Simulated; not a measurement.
# C₂H₁₀N₂Si: a spread of methods and bases

Aim: run C₂H₁₀N₂Si under a spread of inputs, and see what each costs and gives.

The runs use an electronic-structure code, Gaussian basis; the settings change from run to run.

### 1 The molecule

An earlier PBE0-D4 in a triple-zeta def2 set relaxation fixed the geometry.

SMILES `C[Si](C)(N)N`, 15 atoms, charge 0, spin multiplicity 1.

Atoms are counted from 1 here; the program's logs count them from 0.

Bond lengths: C1–Si2 1.872 Å, C1–H6 1.093 Å, C1–H7 1.094 Å, C1–H8 1.093 Å, Si2–C3 1.872 Å, Si2–N4 1.720 Å, Si2–N5 1.720 Å, C3–H9 1.093 Å, C3–H10 1.094 Å, C3–H11 1.093 Å, N4–H12 1.007 Å, N4–H13 1.006 Å, N5–H14 1.007 Å, N5–H15 1.006 Å. Angles: Si2–C1–H6 110.7°, Si2–C1–H7 111.6°, Si2–C1–H8 111.1°, H6–C1–H7 107.4°, H6–C1–H8 107.9°, H7–C1–H8 107.9°, C1–Si2–C3 108.8°, C1–Si2–N4 105.3°, C1–Si2–N5 116.2°, C3–Si2–N4 116.2°, C3–Si2–N5 105.3°, N4–Si2–N5 105.4°, Si2–C3–H9 110.7°, Si2–C3–H10 111.6°, Si2–C3–H11 111.1°, H9–C3–H10 107.4°, H9–C3–H11 107.9°, H10–C3–H11 107.9° and more.

### 2 PBE/x2c-TZVPPall

Options: charge +1, multiplicity 2, density fitting with cc-pVTZ-jkfit, finite nuclei.

Contents of in.yaml:

```yaml
crystal:
  periodic: [false, false, false]
  atoms:
    - {symbol: C, position_ang: [-1.662051, 0.380910, 0.443853]}
    - {symbol: Si, position_ang: [0.117283, 0.139251, -0.085861]}
    - {symbol: C, position_ang: [0.634016, -1.614865, 0.315673]}
    - {symbol: N, position_ang: [0.998679, 1.388945, 0.701315]}
    - {symbol: N, position_ang: [0.442945, 0.335551, -1.763095]}
    - {symbol: H, position_ang: [-2.309811, -0.362019, -0.029146]}
    - {symbol: H, position_ang: [-1.778362, 0.275145, 1.526915]}
    - {symbol: H, position_ang: [-2.025630, 1.372312, 0.161752]}
    - {symbol: H, position_ang: [0.479733, -1.829596, 1.376501]}
    - {symbol: H, position_ang: [0.053811, -2.346903, -0.254647]}
    - {symbol: H, position_ang: [1.691540, -1.774874, 0.090522]}
    - {symbol: H, position_ang: [1.989091, 1.489554, 0.550037]}
    - {symbol: H, position_ang: [0.730151, 1.712309, 1.615476]}
    - {symbol: H, position_ang: [0.275467, 1.218220, -2.217695]}
    - {symbol: H, position_ang: [0.341238, -0.434639, -2.402400]}
basis:
  gaussian: {orbitals: x2c-TZVPPall, fitting: {mean_field: cc-pVTZ-jkfit}, nuclear_model: gaussian}
total_charge: 1
magnetization: {spin_polarized: true, initial_magnetization: 1}
hamiltonian: {xc: {name: PBE}}
```

Command:

```
dft run in.yaml --threads 4 --pin off --events-out ev --progress --plain --max-ram 10444MiB
```

Standard output:

```text
Functional definition: PBE
  name "PBE"
  cite "Perdew, Burke & Ernzerhof, Phys. Rev. Lett. 77, 3865 (1996) doi:10.1103/PhysRevLett.77.3865"
  parent pbe
  parameter kappa = 0.804
  parameter beta = 0.06672455060314922
  exchange = pbe_x(kappa = kappa, mu = beta*pi^2/3)
  correlation = pbe_c(beta = beta)
737 factors; integrals over basis functions are off by at most 9.9e-1 eV
mean field evaluation 1: about -13067.3891 eV, gradient 9.0e1 eV
mean field evaluation 2: about -13030.7596 eV, gradient 1.2e2 eV
mean field evaluation 4: about -13094.5535 eV, gradient 2.8e1 eV
mean field evaluation 8: about -13099.4820 eV, gradient 1.5e0 eV
mean field evaluation 16: about -13099.5033 eV, gradient 2.1e-3 eV
mean field evaluation 32: about -13099.3000 eV, gradient 6.3e0 eV
mean field -13099.50334365 eV, -481.3978687169 hartree, gradient 2.4e-5 eV, S^2 0.752761; 2 other end points of the search recorded, 0 dependent functions left out
reference -13099.50338772 eV, -481.3978703365 hartree; 25, 24 occupied and 281, 282 virtual orbitals, 737 factors
Total energy: -13099.50338772 eV, -481.3978703365 hartree
Relativity: scalar
```

Run time: 4.6 s. Hardware: 4 threads of Intel Xeon 6975P-C, shared host; peak memory 0.64 GiB.

⟨S²⟩ 0.753.

### 3 B3LYP5/ANO-RCC-VTZP

This run has charge +1, multiplicity 2.

in.yaml: that of step 2 with these lines changed.

```diff
@@ -19,5 +19,5 @@
 basis:
-  gaussian: {orbitals: x2c-TZVPPall, fitting: {mean_field: cc-pVTZ-jkfit}, nuclear_model: gaussian}
+  gaussian: {orbitals: ANO-RCC-VTZP}
 total_charge: 1
 magnetization: {spin_polarized: true, initial_magnetization: 1}
-hamiltonian: {xc: {name: PBE}}
+hamiltonian: {xc: {name: B3LYP5}}
```

Launched as before.

Standard output (excerpt; [...] marks lines left out):

```text
Functional definition: B3LYP5
  name "B3LYP5"
  cite "Stephens, Devlin, Chabalowski & Frisch, J. Phys. Chem. 98, 11623 (1994) doi:10.1021/j100096a001"
  cite "Becke, Phys. Rev. A 38, 3098 (1988) doi:10.1103/PhysRevA.38.3098"
  cite "Lee, Yang & Parr, Phys. Rev. B 37, 785 (1988) doi:10.1103/PhysRevB.37.785"
  cite "Vosko, Wilk & Nusair, Can. J. Phys. 58, 1200 (1980) doi:10.1139/p80-159"
[...]
1842 factors; their error is unknown
[...]
mean field -13106.33102969 eV, -481.6487815510 hartree, gradient 7.5e-5 eV, S^2 0.757191; 2 other end points of the search recorded, 0 dependent functions left out
reference -13106.33133621 eV, -481.6487928152 hartree; 25, 24 occupied and 269, 270 virtual orbitals, 1842 factors
Total energy: -13106.33133621 eV, -481.6487928152 hartree
Relativity: scalar
```

Run time: 11 s. Hardware: 4 threads of Intel Xeon 6975P-C, shared host; peak memory 1.5 GiB.

⟨S²⟩ 0.757.

### 4 B97M-V/STO-3G

Set apart from the defaults: charge +1, multiplicity 2, atoms shaken by 0.15 Å, a grid of angular degree 11, relativity set to none.

Contents of in.yaml:

```yaml
crystal:
  periodic: [false, false, false]
  atoms:
    - {symbol: C, position_ang: [-1.676818, 0.540716, 0.709621]}
    - {symbol: Si, position_ang: [0.048598, 0.053994, 0.002376]}
    - {symbol: C, position_ang: [0.708886, -1.622098, -0.043389]}
    - {symbol: N, position_ang: [0.889418, 1.179022, 0.539158]}
    - {symbol: N, position_ang: [0.561914, 0.325392, -1.595303]}
    - {symbol: H, position_ang: [-2.369268, -0.465204, -0.108465]}
    - {symbol: H, position_ang: [-1.865203, 0.418251, 1.483475]}
    - {symbol: H, position_ang: [-2.210315, 1.413121, 0.119308]}
    - {symbol: H, position_ang: [0.764327, -1.905711, 1.459795]}
    - {symbol: H, position_ang: [0.197855, -2.201789, -0.113812]}
    - {symbol: H, position_ang: [1.776527, -1.963489, 0.241900]}
    - {symbol: H, position_ang: [2.398889, 1.588510, 0.418286]}
    - {symbol: H, position_ang: [0.729733, 1.625286, 1.656929]}
    - {symbol: H, position_ang: [0.282251, 1.158817, -2.563447]}
    - {symbol: H, position_ang: [0.375751, -0.392364, -2.670505]}
basis:
  gaussian: {orbitals: STO-3G, final_grid: {core_spheres: 5, valence_spheres: 4, degree: 11}}
total_charge: 1
magnetization: {spin_polarized: true, initial_magnetization: 1}
hamiltonian: {xc: {name: B97M-V}, pseudopotentials: {relativity: none}}
output: {forces: true}
```

Same command.

Standard output (excerpt; [...] marks lines left out):

```text
Functional definition: B97M-V
  name "B97M-V"
  cite "Mardirossian & Head-Gordon, J. Chem. Phys. 142, 074111 (2015) doi:10.1063/1.4907719"
  cite "Becke, J. Chem. Phys. 107, 8554 (1997) doi:10.1063/1.475007"
  cite "Vydrov & Van Voorhis, J. Chem. Phys. 133, 244103 (2010) doi:10.1063/1.3521275"
  # Of w^i u^j: cxij and so on, Table III.
[...]
  gx(w, u) = cx00 + cx01*u + cx02*u^2 + (cx10 + cx11*u)*w
  gss(w, u) = css00 + css02*u^2 + css10*w + (css32*w^3 + css42*w^4)*u^2
  gos(w, u) = cos00 + cos01*u + cos03*u^3 + cos10*w + cos32*w^3*u^2
[...]
      + integral(e_c_pw_mod_opposite_spin*gos(b97_w_opposite, b97_u_opposite)) + vv10(b, c)
514 factors; integrals over basis functions are off by at most 4.4e-5 eV
[...]
mean field -12912.81102987 eV, -474.5370527299 hartree, gradient 2.6e-5 eV, S^2 0.767178; 2 other end points of the search recorded, 0 dependent functions left out
[...]
Atom 5 at    -2.369268    -0.465204    -0.108465 Å, force     2.334373     3.490919     3.814901 eV/Å
Atom 6 at    -1.865203     0.418251     1.483475 Å, force    -6.507545    -4.230739    26.847395 eV/Å
Atom 7 at    -2.210315     1.413121     0.119308 Å, force     1.810066    -1.637100     2.345477 eV/Å
Atom 8 at     0.764327    -1.905711     1.459795 Å, force    -1.253724     1.443937    -4.365325 eV/Å
Atom 9 at     0.197855    -2.201789    -0.113812 Å, force   -22.055223   -25.452696    -4.857250 eV/Å
Atom 10 at     1.776527    -1.963489     0.241900 Å, force    -1.386024     1.244528    -2.841851 eV/Å
Atom 11 at     2.398889     1.588510     0.418286 Å, force    -6.200247    -2.053172     0.022303 eV/Å
Atom 12 at     0.729733     1.625286     1.656929 Å, force     0.452549    -1.758916    -4.714002 eV/Å
Atom 13 at     0.282251     1.158817    -2.563447 Å, force     1.125009    -1.432752     5.232466 eV/Å
Atom 14 at     0.375751    -0.392364    -2.670505 Å, force     0.821152     0.874244     5.468022 eV/Å
Dipole moment:     0.285157     0.328746    -0.263994 e Å
```

Run time: 2.5 s. Hardware: 4 threads of Intel Xeon 6975P-C, shared host.

Largest force 34.487 eV/Å, ⟨S²⟩ 0.767.

### 5 B2GP-PLYP/6-31++G**

This run has charge +1, multiplicity 2, density fitting with cc-pVTZ-jkfit, finite nuclei.

Contents of in.yaml:

```yaml
crystal:
  periodic: [false, false, false]
  atoms:
    - {symbol: C, position_ang: [-1.662051, 0.380910, 0.443853]}
    - {symbol: Si, position_ang: [0.117283, 0.139251, -0.085861]}
    - {symbol: C, position_ang: [0.634016, -1.614865, 0.315673]}
    - {symbol: N, position_ang: [0.998679, 1.388945, 0.701315]}
    - {symbol: N, position_ang: [0.442945, 0.335551, -1.763095]}
    - {symbol: H, position_ang: [-2.309811, -0.362019, -0.029146]}
    - {symbol: H, position_ang: [-1.778362, 0.275145, 1.526915]}
    - {symbol: H, position_ang: [-2.025630, 1.372312, 0.161752]}
    - {symbol: H, position_ang: [0.479733, -1.829596, 1.376501]}
    - {symbol: H, position_ang: [0.053811, -2.346903, -0.254647]}
    - {symbol: H, position_ang: [1.691540, -1.774874, 0.090522]}
    - {symbol: H, position_ang: [1.989091, 1.489554, 0.550037]}
    - {symbol: H, position_ang: [0.730151, 1.712309, 1.615476]}
    - {symbol: H, position_ang: [0.275467, 1.218220, -2.217695]}
    - {symbol: H, position_ang: [0.341238, -0.434639, -2.402400]}
basis:
  gaussian: {orbitals: "6-31++G**", fitting: {mean_field: cc-pVTZ-jkfit}, nuclear_model: gaussian}
total_charge: 1
magnetization: {spin_polarized: true, initial_magnetization: 1}
hamiltonian: {xc: {name: B2GP-PLYP}}
output: {forces: true}
```

The command is unchanged.

Standard output (excerpt; [...] marks lines left out):

```text
Functional definition: B2GP-PLYP
  name "B2GP-PLYP"
  cite "Karton, Tarnopolsky, Lamère, Schatz & Martin, J. Phys. Chem. A 112, 12868 (2008) doi:10.1021/jp801805p"
  cite "Becke, Phys. Rev. A 38, 3098 (1988) doi:10.1103/PhysRevA.38.3098"
  cite "Lee, Yang & Parr, Phys. Rev. B 37, 785 (1988) doi:10.1103/PhysRevB.37.785"
[...]
737 factors; integrals over basis functions are off by at most 1.2e-1 eV
[...]
mean field -13068.42215444 eV, -480.2556560811 hartree, gradient 2.2e-6 eV, S^2 0.762317; 0 other end points of the search recorded, 0 dependent functions left out
9 core orbitals not correlated: weight in the atoms' cores, before any rotation towards them, 1.000 or more for the frozen orbitals, at most 0.000 for the correlated occupied ones
reference -13068.42233257 eV, -480.2556626272 hartree; 16, 15 occupied and 134, 135 virtual orbitals, 737 factors
[...]
Atom 5 at    -2.309811    -0.362019    -0.029146 Å, force     0.204492     0.063605    -0.031646 eV/Å
Atom 6 at    -1.778362     0.275145     1.526915 Å, force     0.035903    -0.006900    -0.045071 eV/Å
Atom 7 at    -2.025630     1.372312     0.161752 Å, force    -0.031102    -0.113632    -0.005025 eV/Å
Atom 8 at     0.479733    -1.829596     1.376501 Å, force     0.003131     0.034942    -0.110209 eV/Å
Atom 9 at     0.053811    -2.346903    -0.254647 Å, force    -0.278147     0.563784    -0.220187 eV/Å
Atom 10 at     1.691540    -1.774874     0.090522 Å, force    -0.106479     0.089470     0.000055 eV/Å
Atom 11 at     1.989091     1.489554     0.550037 Å, force     0.543585     0.611294    -0.406675 eV/Å
Atom 12 at     0.730151     1.712309     1.615476 Å, force    -0.241836     0.562052     0.447811 eV/Å
Atom 13 at     0.275467     1.218220    -2.217695 Å, force     0.010305     0.059167    -0.190050 eV/Å
Atom 14 at     0.341238    -0.434639    -2.402400 Å, force     0.214478    -0.119535    -0.084554 eV/Å
Dipole moment:     0.385647     0.353971     0.416919 e Å
```

Run time: 7 s. Hardware: 4 threads of Intel Xeon 6975P-C, shared host; peak memory 0.85 GiB.

Largest force 3.916 eV/Å, ⟨S²⟩ 0.762.

### 6 B97M-V/STO-3G

Options: a point charge of -1.00 e beside it, the search for lower states set to off.

in.yaml: that of step 5 with these lines changed.

```diff
@@ -19,6 +19,5 @@
 basis:
-  gaussian: {orbitals: "6-31++G**", fitting: {mean_field: cc-pVTZ-jkfit}, nuclear_model: gaussian}
-total_charge: 1
-magnetization: {spin_polarized: true, initial_magnetization: 1}
-hamiltonian: {xc: {name: B2GP-PLYP}}
+  gaussian: {orbitals: STO-3G, point_charges: [{charge: -1.00, position_ang: [5.400, -0.064, 0.069]}]}
+hamiltonian: {xc: {name: B97M-V}}
+scf: {lower_state_search: off}
 output: {forces: true}
```

The command is unchanged.

Standard output (excerpt; [...] marks lines left out):

```text
Functional definition: B97M-V
  name "B97M-V"
  cite "Mardirossian & Head-Gordon, J. Chem. Phys. 142, 074111 (2015) doi:10.1063/1.4907719"
  cite "Becke, J. Chem. Phys. 107, 8554 (1997) doi:10.1063/1.475007"
  cite "Vydrov & Van Voorhis, J. Chem. Phys. 133, 244103 (2010) doi:10.1063/1.3521275"
  # Of w^i u^j: cxij and so on, Table III.
[...]
  gx(w, u) = cx00 + cx01*u + cx02*u^2 + (cx10 + cx11*u)*w
  gss(w, u) = css00 + css02*u^2 + css10*w + (css32*w^3 + css42*w^4)*u^2
  gos(w, u) = cos00 + cos01*u + cos03*u^3 + cos10*w + cos32*w^3*u^2
[...]
      + integral(e_c_pw_mod_opposite_spin*gos(b97_w_opposite, b97_u_opposite)) + vv10(b, c)
[...]
512 factors; integrals over basis functions are off by at most 4.3e-5 eV
[...]
mean field -12939.11195595 eV, -475.5035939362 hartree, gradient 5.9e-6 eV, S^2 0.000000; 0 other end points of the search recorded, 0 dependent functions left out
[...]
Atom 7 at    -2.025630     1.372312     0.161752 Å, force    -0.063873    -0.086803     0.067401 eV/Å
Atom 8 at     0.479733    -1.829596     1.376501 Å, force     0.055054    -0.048416    -0.085616 eV/Å
Atom 9 at     0.053811    -2.346903    -0.254647 Å, force     0.061101     0.025566     0.055849 eV/Å
Atom 10 at     1.691540    -1.774874     0.090522 Å, force    -0.076765     0.040950     0.043551 eV/Å
Atom 11 at     1.989091     1.489554     0.550037 Å, force     1.135114    -0.097679    -0.070054 eV/Å
Atom 12 at     0.730151     1.712309     1.615476 Å, force    -0.170656     0.226952     1.068942 eV/Å
Atom 13 at     0.275467     1.218220    -2.217695 Å, force    -0.198338     0.884423    -0.548485 eV/Å
Atom 14 at     0.341238    -0.434639    -2.402400 Å, force    -0.114259    -0.784473    -0.744184 eV/Å
Dipole moment:     0.090201    -0.041974     0.024263 e Å
Checks for a lower state left out: stability, starts, cluster_reference, orbital_swaps, neighbouring_geometries, increment
```

It took 1 s on 4 threads of Intel Xeon 6975P-C, shared host.

Largest force 1.642 eV/Å, dipole 0.49 D.

(Continued in part 2 of 2.)
